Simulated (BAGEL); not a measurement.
# HF/aug-cc-pVDZ (density fitting with qzvpp-jkfit) run of C2H5F (SMILES CCF)

Aim: the electronic atomisation energy of C2H5F at HF/aug-cc-pVDZ (density fitting with qzvpp-jkfit), from 4 runs. 

Program for the calculation: BAGEL 1.2.2.

12 further runs of the same task are left out: 12 set aside as unsound or not needed.

**The experiment to reproduce.**

NIST CCCBDB quotes, for the gas: dipole moment 1.96 D.

The runs below are set against these values where they give the same quantity.

## (1) Starting point

The species is C2H5F (8 atoms), meant as a singlet with charge 0. SMILES: `CCF`. Geometry: relaxed at PBE0-D4/def2-TZVP.

Bond lengths: C1–C2 1.504 Å, C2–F3 1.386 Å, C1–H4 1.093 Å, C1–H5 1.092 Å, C1–H6 1.091 Å, C2–H7 1.094 Å, C2–H8 1.094 Å. Some angles: C1–C2–F3 110.1°, C1–C2–H7 111.6°, C1–C2–H8 111.6°, F3–C2–H7 107.4°, F3–C2–H8 107.4°, C2–C1–H4 109.9°, C2–C1–H5 110.8°, C2–C1–H6 110.8°, H7–C2–H8 108.6°, H4–C1–H5 108.4°.

## (2) A single-point energy at HF/aug-cc-pVDZ (density fitting with qzvpp-jkfit)

input.json

```json
{ "bagel": [

{
  "title": "molecule",
  "basis": "aug-cc-pvdz.json",
  "df_basis": "qzvpp-jkfit",
  "angstrom": "true",
  "geometry": [
    { "atom": "C", "xyz": [   -0.431700,    0.566900,   -0.264600 ] },
    { "atom": "C", "xyz": [    0.378400,   -0.599100,    0.230500 ] },
    { "atom": "F", "xyz": [    1.663300,   -0.186400,    0.546500 ] },
    { "atom": "H", "xyz": [   -1.443900,    0.237400,   -0.512600 ] },
    { "atom": "H", "xyz": [    0.018600,    0.998500,   -1.160400 ] },
    { "atom": "H", "xyz": [   -0.500300,    1.343000,    0.499800 ] },
    { "atom": "H", "xyz": [    0.464000,   -1.381500,   -0.529800 ] },
    { "atom": "H", "xyz": [   -0.056300,   -1.036000,    1.134800 ] }
  ]
},
{
  "title": "hf"
},
{
  "title": "print",
  "file": "orbitals.molden",
  "orbitals": "true"
}

]}
```

The basis set aug-cc-pVDZ is read from a file made from the Basis Set Exchange's data (not shown).

On the command line:

```sh
$ BAGEL_NUM_THREADS=1 BAGEL input.json > input.out
```

What it wrote:

```text
* using 1 threads per process

  ===============================================================
  ===============================================================

  *** Geometry ***

  { "atom" : "C", "xyz" : [     -0.815795,      1.071286,     -0.500022 ] },
  { "atom" : "C", "xyz" : [      0.715072,     -1.132135,      0.435582 ] },
  { "atom" : "F", "xyz" : [      3.143181,     -0.352245,      1.032735 ] },
[... 4 lines of this table left out ...]
  { "atom" : "H", "xyz" : [     -0.106392,     -1.957756,      2.144461 ] },

  Number of auxiliary basis functions:      317

  Since a DF basis is specified, we compute 2- and 3-index integrals:
    o Being stored without compression. Storage requirement is 0.033 GB

  Number of basis functions:      114
  Number of electrons      :       26

    * METHOD: MOLECULE                             0.27

  *** RHF ***

  === Nuclear Repulsion ===
    79.4159691191

      * DIIS with orbital gradients will be used.

  === RHF iteration (aug-cc-pvdz.json) ===
      0       -177.86354750          0.01802790           0.05
      1       -178.04781353          0.00994538           0.05
      2       -178.10134762          0.00172741           0.07
[... 9 lines of this table left out ...]
     12       -178.10362695          0.00000001           0.05
    * SCF iteration converged.

    * Permanent dipole moment:
           (    0.789593,     0.172081,     0.211089) a.u.

    * METHOD: HF                                   0.92

    * METHOD: PRINT                                0.03

  ===============================================================
```

Wall time 1.5 s (1 thread of Intel Xeon Platinum 8259CL at 2.50GHz (Skylake/Cascade Lake), shared host); peak memory 0.098 GiB.

## (3) The C atom at the same level

hf.json

```json
{ "bagel": [

{
  "title": "molecule",
  "basis": "aug-cc-pvdz.json",
  "df_basis": "qzvpp-jkfit",
  "angstrom": true,
  "geometry": [
    { "atom": "C", "xyz": [       0.000000,       0.000000,       0.000000 ] }
  ]
},

{ "title": "uhf", "nopen": 2 },

{ "title": "print", "file": "orbitals.molden", "orbitals": true }

]}
```

The basis set aug-cc-pVDZ is read from a file made from the Basis Set Exchange's data (not shown).

Run the same way, it converges to -37.68776 Eh (log not shown).

## (4) The F atom, same level

hf.json

```json
{ "bagel" : [

{
  "title" : "molecule",
  "basis" : "aug-cc-pvdz.json",
  "df_basis" : "qzvpp-jkfit",
  "angstrom" : true,
  "geometry" : [
    { "atom" : "F", "xyz" : [       0.000000,       0.000000,       0.000000 ] }
  ]
},

{ "title" : "uhf", "charge" : 0, "nopen" : 1 },

{ "title" : "print", "file" : "orbitals.molden", "orbitals" : true }

]}
```

The basis set aug-cc-pVDZ is read from a file made from the Basis Set Exchange's data (not shown).

Run the same way, it converges to -99.38108 Eh (log not shown).

## (5) The H atom at the same level

input.json

```json
{ "bagel" : [

{
  "title" : "molecule",
  "basis" : "aug-cc-pvdz.json",
  "df_basis" : "qzvpp-jkfit",
  "angstrom" : true,
  "geometry" : [
    { "atom" : "H", "xyz" : [       0.000000,       0.000000,       0.000000 ] }
  ]
},

{
  "title" : "uhf",
  "nopen" : 1
},

{
  "title" : "print",
  "file" : "orbitals.molden",
  "orbitals" : true
}

]}
```

The basis set aug-cc-pVDZ is read from a file made from the Basis Set Exchange's data (not shown).

Run the same way, it converges to -0.49933 Eh (log not shown).

## (6) Outcome

At HF/aug-cc-pVDZ (density fitting with qzvpp-jkfit):

| quantity | value |
| --- | --- |
| molecule: total energy | -178.10363 Eh |
| molecule: dipole moment | 2.12 D |
| molecule: HOMO energy | -13.44 eV |
| molecule: LUMO energy | 0.97 eV |
| molecule: HOMO–LUMO gap | 14.41 eV |
| C atom: total energy | -37.68776 Eh |
| C atom: dipole moment | 0.00 D |
| C atom: ⟨S²⟩ | 2.010 |
| F atom: total energy | -99.38108 Eh |
| F atom: dipole moment | 0.00 D |
| F atom: ⟨S²⟩ | 0.754 |
| H atom: total energy | -0.49933 Eh |
| H atom: dipole moment | 0.00 D |
| H atom: ⟨S²⟩ | 0.750 |
| electronic atomisation energy | 23.139 eV |

What this shows: Taking the molecule apart into free atoms costs 23.14 eV (534 kcal/mol), before zero-point energy and without spin-orbit coupling. Hartree–Fock lacks the correlation of the bonding pairs, which as a rule makes this value much too low; in minimal bases other errors can mask that. At HF/aug-cc-pVDZ: The measured dipole moment is 1.96 D (NIST CCCBDB); the computed value is 0.16 D (8 %) too high.
